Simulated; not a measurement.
# CrB2 (P6/mmm): the equilibrium volume, part 3 of 4

At what volume is CrB2 (P6/mmm) free of pressure?

DFT r²SCAN, scalar-relativistic, plane waves, PAW (the target; the first runs use scalar-relativistic PBE).

### Step 4. Volume 7.967 Å³/atom, shape and atoms relaxed

Input file input.yaml:

```yaml
crystal:
  lattice:
    - [3.0019803236, 0.0, 0.0]
    - [-1.5009901618, 2.5997912219, 0.0]
    - [0.0, 0.0, 3.0623138758]
  atoms:
    - { symbol: Cr, position: [0.0, 0.0, 0.0], spin: 2.13 }
    - { symbol: B, position: [0.3333333333, 0.6666666667, 0.5] }
    - { symbol: B, position: [0.6666666667, 0.3333333333, 0.5] }
basis:
  ecutwfc: 500
  ecutrho_ratio: 4
kpoints:
  mp_grid: { grid: [14, 14, 12] }
hamiltonian:
  xc: r2scan
scf:
  occupations: { method: gaussian, width: 0.05 }
output:
  forces: true
  stress: true
  eigenvalues: true
  populations: true
magnetization:
  spin_polarized: true
relax:
  f_tol: 0.04
  max_steps: 40
  cell: { stress_tol: 0.4, fix: [volume] }
```

Started as:

```
$ dft run input.yaml --threads 4 --pin off --max-ram 7168MiB --backend cpu --events-out ev --progress --plain --runs-dir out
```

The log of the run:

```text
Warning: RAYON_NUM_THREADS=4 ignored (pool sized by the plan → 4); use --threads N
Engine: dft, aarch64-unknown-linux-gnu
Pseudopotentials: kind: paw
Pseudopotential: Cr, paw, valence charge 14, recommended cutoff 500 eV (meta_gga), Cr.paw
Pseudopotential: B, paw, valence charge 3, recommended cutoff 500 eV (meta_gga), B.paw
Functional definition: r2SCAN
  parameter k0 = 0.174
  parameter k1 = 0.065
  parameter a1 = 4.9479
  exchange = r2scan_x(k0 = k0, k1 = k1, a1 = a1)
  correlation = r2scan_c
Crystal: 3 atoms, lattice volume = 23.900 Å³
Basis set: ecut = 500 eV, 623 PW (Γ), exchange–correlation on 96×96×96 points (64 copies of the dense FFT grid, shifted against one another)
Bands: 16, of which v1, the nominal top of the filled ones, is band 10 counted from 1 (9 counted from 0)
Symmetry: 24 space group operations
Space group: P6/mmm (ITA 191), of the structure as read, at distance tolerance 2.9e-5 Å
Magnetic group: BNS 191.233 (UNI 1463), of the structure as read, at distance tolerance 2.9e-5 Å
k-points: 168 of 2352
Non-local potential: Cr, projectors of the file, l = 0: 3, l = 1: 2, l = 2: 3, l = 3: 1
Non-local potential: B, projectors of the file, l = 0: 2, l = 1: 2, l = 2: 1
PAW form: soft (Blöchl's): semilocal exchange-correlation on the pseudo side does not see the compensation charge
PAW frozen core: Cr, regenerated for the run's functional (the file was generated under x = pbe(κ = 0.804, μ = 0.2195149727645171), c = pbe(β = 0.06672455060314922))
PAW frozen core: B, regenerated for the run's functional (the file was generated under x = pbe(κ = 0.804, μ = 0.2195149727645171), c = pbe(β = 0.06672455060314922))
PAW one-centre angular grid: Cr, 590 points (default); XC on 160 Gauss nodes
PAW one-centre angular grid: B, 302 points (default); XC on 160 Gauss nodes
Initial density: superposition of atomic densities (chi_scale 0.1, normalization cell)
Starting moments: Σ|m| = 2.13 μB on 1 of 3 sites
Initial wavefunctions: pseudopotential atomic-orbital guess
Functional: x = r2scan, c = r2scan; τ floored in thin density (d = 2e-4 eV/Å³)
SCF iter   1: F=—  HF=-3700.583069 eV  |F-HF|=—  |Δ(HF+E_count)|=         —  Δρ=1.39e-1 (↑1.39e-1 ↓1.00e-1)  dr2=1.75e1  dr2_τ=2.06e-1  dr2_m=1.37e-1  M=1.564 μB ∫|m|=1.620 μB  β_m=1.00  ethr=3.10e-3  ⟨swp⟩=4.9  Hψ=24110  notcnv=0
Mixer restart at iter 1: flushing history
preconditioner: auto → none  [metal: Δε(μ)=0.005 eV  Ē_g=11.483 eV  σ=0.050 eV  W_gap=0.05  n_scr=8 (ndim 8)  ℏωp=26.3 eV  f_vac=0.000  D(μ)=2.16/eV (n_scr^D=20)  sad-step TF]
SCF iter   2: F=—  HF=-3697.984452 eV  |F-HF|=—  |Δ(HF+E_count)|=    2.60e0  Δρ=7.33e-2 (↑4.94e-2 ↓7.33e-2)  dr2=5.31e0  dr2_τ=8.08e-3  dr2_m=6.70e-2  M=1.645 μB ∫|m|=1.753 μB  β_m=0.45  ethr=3.10e-3  ⟨swp⟩=3.0  Hψ=13998  notcnv=0  defer=453  κ⁻¹=1.0e0(r=1)
SCF iter   3: F=—  HF=-3696.431133 eV  |F-HF|=—  |Δ(HF+E_count)|=    1.55e0  Δρ=5.16e-2 (↑5.16e-2 ↓2.46e-2)  dr2=2.12e-1  dr2_τ=1.91e-2  dr2_m=2.31e-1  M=1.762 μB ∫|m|=1.942 μB  β_m=1.00  ethr=3.10e-3  ⟨swp⟩=3.0  Hψ=13093  notcnv=0  defer=458  κ⁻¹=2.8e-2(r=2)
SCF iter   4: F=—  HF=-3696.691455 eV  |F-HF|=—  |Δ(HF+E_count)|=         —  Δρ=2.39e-2 (↑2.39e-2 ↓1.58e-2)  dr2=2.78e-2  dr2_τ=3.35e-3  dr2_m=7.09e-2  M=1.975 μB ∫|m|=2.214 μB  β_m=1.00  ethr=1.06e-3  ⟨swp⟩=2.1  Hψ=12844  notcnv=0  defer=468
Mixer restart at iter 4: flushing history
SCF iter   5: F=—  HF=-3696.741495 eV  |F-HF|=—  |Δ(HF+E_count)|=   5.00e-2  Δρ=1.13e-2 (↑1.13e-2 ↓5.93e-3)  dr2=1.79e-2  dr2_τ=9.93e-4  dr2_m=6.67e-3  M=2.029 μB ∫|m|=2.321 μB  β_m=1.00  ethr=1.39e-4  ⟨swp⟩=2.1  Hψ=10207  notcnv=0  defer=466  κ⁻¹=1.0e0(r=1)
SCF iter   6: F=—  HF=-3696.793693 eV  |F-HF|=—  |Δ(HF+E_count)|=   5.22e-2  Δρ=3.77e-3 (↑3.47e-3 ↓3.77e-3)  dr2=4.66e-3  dr2_τ=2.18e-4  dr2_m=3.16e-5  M=2.049 μB ∫|m|=2.374 μB  β_m=1.00  ethr=8.97e-5  ⟨swp⟩=2.6  Hψ=9999  notcnv=0  defer=466  κ⁻¹=7.3e-2(r=2)
SCF iter   7: F=—  HF=-3696.831101 eV  |F-HF|=—  |Δ(HF+E_count)|=   3.74e-2  Δρ=2.00e-3 (↑2.00e-3 ↓1.52e-3)  dr2=1.83e-3  dr2_τ=3.20e-5  dr2_m=3.22e-5  M=2.046 μB ∫|m|=2.380 μB  β_m=1.00  ethr=2.33e-5  ⟨swp⟩=2.0  Hψ=11017  notcnv=0  defer=488  κ⁻¹=1.8e-2(r=3)
SCF iter   8: F=—  HF=-3696.839575 eV  |F-HF|=—  |Δ(HF+E_count)|=   8.47e-3  Δρ=8.33e-4 (↑8.30e-4 ↓8.33e-4)  dr2=5.96e-4  dr2_τ=5.27e-6  dr2_m=8.82e-6  M=2.043 μB ∫|m|=2.377 μB  β_m=1.00  ethr=9.16e-6  ⟨swp⟩=2.0  Hψ=10253  notcnv=0  defer=489  κ⁻¹=6.7e-4(r=4)
SCF iter   9: F=—  HF=-3696.842076 eV  |F-HF|=—  |Δ(HF+E_count)|=   2.50e-3  Δρ=6.26e-4 (↑6.26e-4 ↓1.90e-4)  dr2=1.23e-4  dr2_τ=1.63e-6  dr2_m=1.87e-5  M=2.040 μB ∫|m|=2.368 μB  β_m=1.00  ethr=2.98e-6  ⟨swp⟩=2.1  Hψ=8992  notcnv=0  defer=488  κ⁻¹=6.9e-5(r=5)
SCF iter  10: F=—  HF=-3696.842365 eV  |F-HF|=—  |Δ(HF+E_count)|=         —  Δρ=1.85e-4 (↑1.85e-4 ↓8.74e-5)  dr2=1.30e-5  dr2_τ=1.77e-7  dr2_m=1.36e-6  M=2.041 μB ∫|m|=2.369 μB  β_m=1.00  ethr=6.13e-7  ⟨swp⟩=2.3  Hψ=7774  notcnv=0  defer=489
Mixer restart at iter 10: flushing history
SCF iter  11: F=—  HF=-3696.842380 eV  |F-HF|=—  |Δ(HF+E_count)|=   1.48e-5  Δρ=1.02e-4 (↑1.02e-4 ↓6.81e-5)  dr2=5.22e-6  dr2_τ=7.55e-8  dr2_m=2.37e-7  M=2.041 μB ∫|m|=2.370 μB  β_m=1.00  ethr=6.52e-8  ⟨swp⟩=1.5  Hψ=5918  notcnv=0  defer=489  κ⁻¹=1.0e0(r=1)
SCF iter  12: F=—  HF=-3696.842396 eV  |F-HF|=—  |Δ(HF+E_count)|=   1.58e-5  Δρ=4.71e-5 (↑4.71e-5 ↓2.76e-5)  dr2=1.07e-6  dr2_τ=1.14e-8  dr2_m=5.81e-8  M=2.041 μB ∫|m|=2.371 μB  β_m=1.00  ethr=2.61e-8  ⟨swp⟩=2.4  Hψ=7595  notcnv=0  defer=489  κ⁻¹=6.7e-2(r=2)
SCF iter  13: F=—  HF=-3696.842399 eV  |F-HF|=—  |Δ(HF+E_count)|=   3.07e-6  Δρ=1.44e-5 (↑1.44e-5 ↓9.83e-6)  dr2=3.81e-8  dr2_τ=1.28e-9  dr2_m=2.18e-8  M=2.042 μB ∫|m|=2.372 μB  β_m=1.00  ethr=5.33e-9  ⟨swp⟩=2.0  Hψ=8107  notcnv=0  defer=489  κ⁻¹=2.9e-3(r=3)
SCF iter  14: F=-3696.842399 eV  HF=-3696.842399 eV  |F-HF|=8.76e-9  |Δ(HF+E_count)|=   4.19e-8  Δρ=9.06e-6 (↑9.06e-6 ↓3.93e-6)  dr2=8.28e-9  dr2_τ=5.27e-10  dr2_m=8.04e-9  M=2.041 μB ∫|m|=2.371 μB  ethr=1.91e-10  ⟨swp⟩=6.0  Hψ=23648  notcnv=0
SCF 1 converged in 14 iterations: F = -3696.842399 eV  dr2 = 8.28e-9
relax step   1: F+E_penalty+E_count = -3696.84239904 eV  Δ(F+E_penalty+E_count) = +0.000e0 eV  max|allowed force component| = 2.714e-16 eV/Å  Δτ_max = 0.0000 Å  P = -4.131 GPa  Ω = 23.900 Å³  fix = [volume]  reactions: volume -4.131 GPa  (14 SCF iters, dr2 threshold 1.00e-7 eV, accepted)
Initial density: handed on by an earlier stage of this run
Starting moments: Σ|m| = 2.13 μB on 1 of 3 sites; this step starts from the density that it was given
Initial wavefunctions: those handed on with the density
iter 1 solved again at ethr=2.69e-7 eV; its pass at ethr=3.10e-3 eV (dr2=5.37e-5 eV) is discarded
SCF iter   1: F=—  HF=-3696.843016 eV  |F-HF|=—  |Δ(HF+E_count)|=         —  Δρ=5.42e-4 (↑5.42e-4 ↓3.74e-4)  dr2=4.55e-5  dr2_τ=1.09e-4  dr2_m=2.93e-5  M=2.045 μB ∫|m|=2.376 μB  β_m=1.00  ethr=2.69e-7  ⟨swp⟩=2.4  Hψ=31978  notcnv=0
preconditioner: auto → none  [metal: Δε(μ)=0.006 eV  Ē_g=10.639 eV  σ=0.050 eV  W_gap=0.07  n_scr=0 (ndim 8)  ℏωp=26.3 eV  f_vac=0.000  D(μ)=0.99/eV (n_scr^D=8)]
SCF iter   2: F=—  HF=-3696.843352 eV  |F-HF|=—  |Δ(HF+E_count)|=   3.36e-4  Δρ=2.08e-4 (↑2.05e-4 ↓2.08e-4)  dr2=2.12e-5  dr2_τ=4.59e-7  dr2_m=3.28e-7  M=2.046 μB ∫|m|=2.376 μB  β_m=1.00  ethr=2.28e-7  ⟨swp⟩=2.0  Hψ=8755  notcnv=0  κ⁻¹=1.0e0(r=1)
SCF iter   3: F=—  HF=-3696.843417 eV  |F-HF|=—  |Δ(HF+E_count)|=   6.57e-5  Δρ=1.43e-4 (↑1.38e-4 ↓1.43e-4)  dr2=1.18e-5  dr2_τ=1.77e-7  dr2_m=9.53e-9  M=2.046 μB ∫|m|=2.377 μB  β_m=1.00  ethr=1.06e-7  ⟨swp⟩=1.5  Hψ=6434  notcnv=0  κ⁻¹=3.2e-2(r=2)
SCF iter   4: F=—  HF=-3696.843471 eV  |F-HF|=—  |Δ(HF+E_count)|=   5.30e-5  Δρ=8.74e-5 (↑8.38e-5 ↓8.74e-5)  dr2=5.09e-6  dr2_τ=5.13e-8  dr2_m=5.74e-8  M=2.046 μB ∫|m|=2.377 μB  β_m=1.00  ethr=5.92e-8  ⟨swp⟩=2.0  Hψ=6878  notcnv=0  κ⁻¹=7.1e-3(r=3)
SCF iter   5: F=—  HF=-3696.843505 eV  |F-HF|=—  |Δ(HF+E_count)|=   3.42e-5  Δρ=2.57e-5 (↑2.27e-5 ↓2.57e-5)  dr2=4.70e-7  dr2_τ=4.02e-9  dr2_m=1.79e-8  M=2.047 μB ∫|m|=2.377 μB  β_m=1.00  ethr=2.55e-8  ⟨swp⟩=2.1  Hψ=8186  notcnv=0  κ⁻¹=9.8e-4(r=4)
SCF iter   6: F=—  HF=-3696.843508 eV  |F-HF|=—  |Δ(HF+E_count)|=   3.10e-6  Δρ=1.50e-5 (↑1.40e-5 ↓1.50e-5)  dr2=1.73e-7  dr2_τ=2.42e-9  dr2_m=4.60e-10  M=2.047 μB ∫|m|=2.377 μB  β_m=1.00  ethr=2.35e-9  ⟨swp⟩=2.1  Hψ=7939  notcnv=0  κ⁻¹=8.4e-5(r=5)
SCF iter   7: F=—  HF=-3696.843510 eV  |F-HF|=—  |Δ(HF+E_count)|=   1.99e-6  Δρ=5.67e-6 (↑5.02e-6 ↓5.67e-6)  dr2=1.28e-8  dr2_τ=3.58e-10  dr2_m=1.69e-9  M=2.047 μB ∫|m|=2.377 μB  β_m=1.00  ethr=8.66e-10  ⟨swp⟩=2.0  Hψ=8778  notcnv=0  κ⁻¹=2.2e-5(r=6)
SCF iter   8: F=-3696.843510 eV  HF=-3696.843510 eV  |F-HF|=1.27e-7  |Δ(HF+E_count)|=   2.25e-7  Δρ=1.42e-5 (↑1.42e-5 ↓8.18e-6)  dr2=1.50e-7  dr2_τ=7.44e-10  dr2_m=2.68e-9  M=2.047 μB ∫|m|=2.377 μB  ethr=6.38e-11  ⟨swp⟩=1.2  Hψ=16260  notcnv=0
SCF 2 converged in 8 iterations: F = -3696.843510 eV  dr2 = 1.50e-7
relax step   2: F+E_penalty+E_count = -3696.84350991 eV  Δ(F+E_penalty+E_count) = -1.111e-3 eV  max|allowed force component| = 2.837e-16 eV/Å  Δτ_max = 0.0000 Å  P = -3.756 GPa  Ω = 23.900 Å³  energy of the carried Pulay correction = -5.596e-6 eV  fix = [volume]  reactions: volume -3.756 GPa  (8 SCF iters, dr2 threshold 3.00e-7 eV, accepted)
Initial wavefunctions: pseudopotential atomic-orbital guess (no wavefunctions were taken with the density)
iter 1 solved again at ethr=3.07e-9 eV; its pass at ethr=3.10e-3 eV (dr2=6.15e-7 eV) is discarded
SCF iter   1: F=—  HF=-3696.843478 eV  |F-HF|=—  |Δ(HF+E_count)|=         —  Δρ=8.47e-5 (↑8.47e-5 ↓5.38e-6)  dr2=4.50e-8  dr2_τ=2.94e-9  dr2_m=3.94e-7  M=2.047 μB ∫|m|=2.377 μB  β_m=1.00  ethr=3.07e-9  ⟨swp⟩=4.1  Hψ=41706  notcnv=0
preconditioner: auto → none  [metal: Δε(μ)=0.005 eV  Ē_g=10.641 eV  σ=0.050 eV  W_gap=0.06  n_scr=0 (ndim 8)  ℏωp=26.3 eV  f_vac=0.000  D(μ)=1.00/eV (n_scr^D=8)]
SCF iter   2: F=—  HF=-3696.843509 eV  |F-HF|=—  |Δ(HF+E_count)|=   3.13e-5  Δρ=2.98e-5 (↑2.98e-5 ↓2.96e-5)  dr2=1.76e-8  dr2_τ=1.15e-7  dr2_m=1.23e-9  M=2.047 μB ∫|m|=2.378 μB  β_m=1.00  ethr=2.25e-10  ⟨swp⟩=2.1  Hψ=8633  notcnv=0  κ⁻¹=1.0e0(r=1)
SCF iter   3: F=—  HF=-3696.843512 eV  |F-HF|=—  |Δ(HF+E_count)|=   3.21e-6  Δρ=2.10e-5 (↑2.10e-5 ↓2.10e-5)  dr2=9.36e-9  dr2_τ=5.81e-8  dr2_m=4.13e-11  M=2.047 μB ∫|m|=2.378 μB  β_m=1.00  ethr=8.78e-11  ⟨swp⟩=2.1  Hψ=7116  notcnv=0  κ⁻¹=1.1e-2(r=2)
SCF iter   4: F=—  HF=-3696.843515 eV  |F-HF|=—  |Δ(HF+E_count)|=   2.99e-6  Δρ=6.37e-6 (↑6.37e-6 ↓6.33e-6)  dr2=1.78e-9  dr2_τ=5.20e-9  dr2_m=2.83e-11  M=2.047 μB ∫|m|=2.377 μB  β_m=1.00  ethr=4.68e-11  ⟨swp⟩=2.0  Hψ=8157  notcnv=0  κ⁻¹=2.6e-3(r=3)
SCF iter   5: F=—  HF=-3696.843516 eV  |F-HF|=—  |Δ(HF+E_count)|=   2.97e-7  Δρ=5.64e-7 (↑5.64e-7 ↓5.14e-7)  dr2=1.83e-10  dr2_τ=4.86e-12  dr2_m=9.68e-12  M=2.047 μB ∫|m|=2.377 μB  β_m=1.00  ethr=8.90e-12  ⟨swp⟩=2.0  Hψ=8530  notcnv=0  κ⁻¹=4.1e-4(r=4)
SCF iter   6: F=—  HF=-3696.843516 eV  |F-HF|=—  |Δ(HF+E_count)|=   1.11e-9  Δρ=3.13e-7 (↑3.13e-7 ↓3.06e-7)  dr2=8.81e-11  dr2_τ=9.00e-13  dr2_m=2.11e-13  M=2.047 μB ∫|m|=2.377 μB  β_m=1.00  ethr=1.00e-12  ⟨swp⟩=2.0  Hψ=7370  notcnv=0  κ⁻¹=2.4e-5(r=5)
SCF iter   7: F=-3696.843516 eV  HF=-3696.843516 eV  |F-HF|=9.49e-10  |Δ(HF+E_count)|=   1.02e-9  Δρ=1.07e-6 (↑1.07e-6 ↓8.09e-7)  dr2=1.12e-9  dr2_τ=5.68e-12  dr2_m=6.88e-12  M=2.047 μB ∫|m|=2.377 μB  ethr=1.00e-12  ⟨swp⟩=1.6  Hψ=14903  notcnv=0
SCF 3 converged in 7 iterations: F = -3696.843516 eV  dr2 = 1.12e-9
relax step   3: F+E_penalty+E_count = -3696.84351553 eV  Δ(F+E_penalty+E_count) = -5.622e-6 eV  max|allowed force component| = 2.714e-16 eV/Å  Δτ_max = 0.0000 Å  P = -3.754 GPa  Ω = 23.900 Å³  fix = [volume]  reactions: volume -3.754 GPa  stress off target by 3.37e-1 GPa on what of the cell is left free  SCF on the basis re-selected at this cell (its energy is not comparable with the rows above)  (7 SCF iters)
basis re-selected at this cell: Δ(F+E_penalty+E_count) = -5.622e-6 eV, ΔP = +0.002 GPa vs the last step (what re-selecting the basis moved, of the pressure what is left beyond the Pulay correction that the steps carried, after the strain that the cell walked since its last selection, with what the two solves' SCF thresholds leave and, on support functions, any second-order correction that the steps lacked; it is no measure of the basis error at this ecutwfc). This SCF's stress stands 3.37e-1 GPa from its target on what of the cell is left free (relax.cell.stress_tol is 4.00e-1 GPa) and its largest allowed force component is 2.71e-16 eV/Å (relax.f_tol is 4.00e-2 eV/Å): within both
SCF converged after 7 iterations
Stability not checked: this state was not tested for a lower state beside it, because the mixer in use, unlike msr1, does not test its closes by its own steps (another_mixer; see scf.mixing.algorithm and scf.lower_state_search)
Magnetization: 2.0469 μB (11.0235 up, 8.9765 down)
Absolute magnetization: 2.3775 μB (∫|ρ↑−ρ↓|, with the PAW one-centre terms)
Spin contamination: 0.0661 ħ² per cell (⟨S²⟩ above its minimum at these occupations)
Per-site moments (μB) at R_I (Å): [(2.037581644061958, 0.9546393117754931), (-0.045878751622965425, 0.71338347270604), (-0.04587875162296544, 0.71338347270604)]
Free energy (F): -3696.843516 eV
Harris-Foulkes:  -3696.843516 eV  (|F-HF|=9.49e-10)
Internal energy: -3696.842263 eV  (E = F + TS)
E sigma→0 (E₀):  -3696.842889 eV
Entropy (-TS):   -0.001253 eV (-0.418 meV/atom)
Fermi energy:    15.889076 eV
--- Per-component energies (eV) ---
  E_band       = -162.056527
  E_kinetic    = 444.421197
  E_local      = -1481.981364  (includes V_loc(G=0)·N_el)
  E_nonlocal   = 103.451692
  E_hartree    = 647.766554
  E_xc         = -201.461369
  E_vxc        = -284.070058  (∫ρ·V_xc dr)
  E_paw        = -1365.050595  (= ΣΔE_a)
  E_vpaw       = -255.877033  (= ΣTr[D̂ρ^β])
  E_aug_tail   = 0.000232  (compensation charges beyond the density's cutoff)
  E_vtau       = 16.464168  (kinetic-family band-sum trace: ∫τ·v_τ [+ j·A + Jᵃ·Aᵃ] dr)
  E_ewald      = -1843.679398
  E_core_change = -0.309211  (= ΣΔE_core)
  E_smearing   = -0.001253  (= −TS)
  E_closure    = 0.000000  (closes the sum)
  Σ components = -3696.843516   (vs F -3696.843516, Δ=0.00e0)
--- Forces (eV/Å), atoms counted from 1 ---
  atom   1  Cr     0.00000000     0.00000000     0.00000000
  atom   2  B      0.00000000     0.00000000     0.00000000
  atom   3  B      0.00000000    -0.00000000    -0.00000000
  max |Σ_I F_I| component: 1.85e-17 eV/Å
--- Stress (GPa, compression-positive) ---
       -3.922213       0.000000       0.000000
        0.000000      -3.922213      -0.000000
        0.000000      -0.000000      -3.417057
  P = ⅓ Tr σ = -3.7538 GPa (-37.538 kbar)
--- Band table (eV; the first three rows and the last of 336) ---
  k-point 0 ↑: bands = ["-59.8333", "-30.0544", "-29.9146", "-29.9146", "0.6990", "11.8142", "11.9588", "11.9588", "13.4083", "15.4832", "15.4832", "18.1014", "18.1014", "21.4813", "21.4813", "23.5740"]
  k-point 1 ↑: bands = ["-59.8329", "-30.0608", "-29.9141", "-29.9141", "0.7982", "11.4036", "12.0351", "12.0351", "13.5517", "15.3336", "15.3336", "17.9680", "17.9680", "21.7602", "21.7602", "23.5529"]
  k-point 2 ↑: bands = ["-59.8317", "-30.0780", "-29.9126", "-29.9126", "1.0880", "10.4510", "12.2608", "12.2608", "13.8259", "14.9722", "14.9722", "17.5881", "17.5881", "22.4975", "22.4975", "23.4955"]
  k-point 167 ↓: bands = ["-56.9103", "-27.2714", "-27.0936", "-27.0664", "6.2285", "6.8788", "9.2490", "11.8264", "12.0961", "18.9598", "19.6549", "19.7454", "19.8110", "20.4590", "22.6450", "27.1614"]
--- Relaxed structure (2 steps of the walk, 2 accepted, 1 SCFs on fresh bases) ---
  F+E_penalty+E_count = -3696.84351553 eV   max|allowed force component| = 2.714e-16 eV/Å   (the final SCF, on the basis selected at the relaxed cell)
  cell:  # Å, volume = 23.8999 Å³
    - [2.9954337454709985, 0.0, -6.690548656059203e-35]
    - [-1.4977168727354992, 2.594121718931055, 1.0513632192527051e-19]
    - [-6.825014749460347e-35, 1.2384087413262314e-19, 3.0757139948100245]
  atoms:
    - { symbol: Cr, position: [-4.115565400799587e-36, -8.231130801599174e-36, 7.24454326306137e-71] }
    - { symbol: B, position: [0.3333333333333333, 0.6666666666666666, 0.49999999999999994] }
    - { symbol: B, position: [0.6666666666666665, 0.3333333333333333, 0.49999999999999994] }
--- Löwdin populations: 3 sites ---
  site symbol       q [e]    m [muB]
     0     Cr     13.1949     2.2480
     1      B      3.3802    -0.0990
     2      B      3.3802    -0.0990
  spilling = 0.002235 (of n_electrons = 20.000000)
```

Run time: 17 s. Hardware: 4 threads of Arm Neoverse V1, shared host; peak memory 0.52 GiB.

Relaxation path:

```csv
step,energy from step 1 (meV/atom),largest force component (eV/Å),pressure (GPa),volume (Å³/atom)
1,0.0,0.000,-4.13,7.967
2,-0.4,0.000,-3.76,7.967
3,-0.4,0.000,-3.75,7.967
```

Step 1 is the start. Step 3 repeats the geometry before it on a plane-wave basis chosen anew for the final cell, which leaves the energy as it was. The run keeps the 24 symmetry operations that it found, so it can't reach a distortion that breaks them.

In short: volume 7.967 Å³/atom, pressure -3.75 GPa, no gap, moments in the atoms' spheres Cr 2.04 μB.

(Part 3 of 4 ends here.)
